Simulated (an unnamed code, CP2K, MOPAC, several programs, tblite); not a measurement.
Energy against volume for SbO2F (C2/c) from a database structure, at fixed shape and fractional coordinates, computed by several methods (PBE and r2SCAN, where shown, with plane waves in the unnamed code); the cell shown is that of r2SCAN. With free coordinates or axes held, a curve is too stiff, and on another method's shape its minimum isn't the method's own volume. It is monoclinic, C2/c (No. 15); conventional cell a = 9.114 Å, b = 4.898 Å, c = 5.252 Å, β = 120.9°, 12.58 Å³ an atom. Sb is surrounded by 4 O at 1.92 Å and 2 F at 2.07 Å; O is surrounded by 2 Sb at 1.92 Å; F is surrounded by 2 Sb at 2.07 Å. Spin-unpolarised throughout; all numbers are computed. Energies count from each curve's lowest point; fits are third-order Birch-Murnaghan.

```
Sb O F
1.0
     4.55676   -2.44921    0.00856
     4.55676    2.44921    0.00856
    -2.70245    0.00000    4.50376
Sb O F
2 4 2
Direct
  0.00000 0.50000 0.50000
  0.50000 0.00000 0.00000
  0.11597 0.25737 0.75452
  0.74263 0.88403 0.74548
  0.25737 0.11597 0.25452
  0.88403 0.74263 0.24548
  0.61439 0.38561 0.25000
  0.38561 0.61439 0.75000
```

Q: PBE, on the shape of its own relaxed cell, gives
```
V (Å³/atom)  E (meV/atom)
     12.620         23.43
     13.023          5.49
     13.425          0.00
     13.828          4.84
     14.231         18.24
```
What equilibrium volume and bulk modulus follow?

A: V₀ = 13.43 Å³ an atom and B₀ = 137 GPa.

PBE/SZV (CP2K), on the shape of the cell shown:
```csv
V (Å³/atom),E (meV/atom)
11.071,662.35
11.825,394.40
12.580,208.06
13.335,81.52
14.090,0.00
```
The lowest point is an end point, so the minimum isn't bracketed.

PBE/DZVP (CP2K), on the shape of the cell shown:
```csv
V (Å³/atom),E (meV/atom)
11.071,365.97
11.825,179.85
12.580,70.13
13.335,15.13
14.090,0.00
```
The lowest point is an end point, so the minimum isn't bracketed.

PM7 (MOPAC), on the shape of the cell shown, as a cluster of 64 atoms at the zone centre:

| V (Å³/atom) | E (meV/atom) |
| --- | --- |
| 11.071 | 318.47 |
| 11.825 | 119.54 |
| 12.580 | 20.92 |
| 13.335 | 0.00 |
| 14.090 | 23.52 |

The points scatter about a smooth fit, so no fit is quoted.

GFN1-xTB (tblite), on the shape of the cell shown, as a cluster of 64 atoms at the zone centre:

| V (Å³/atom) | E (meV/atom) |
| --- | --- |
| 11.071 | 50.80 |
| 11.825 | 6.83 |
| 12.580 | 0.00 |
| 13.335 | 19.22 |
| 14.090 | 57.08 |

V₀ = 12.37 Å³ an atom and B₀ = 99 GPa.

Wall time of the runs, where recorded: PBE single point in the unnamed code (5 runs, 8 atoms), 8.2 to 10 s each on 2 threads. They ran on Arm Neoverse V1. Each time covers all that its run computed. The hosts were shared, and the unnamed code was a development build.
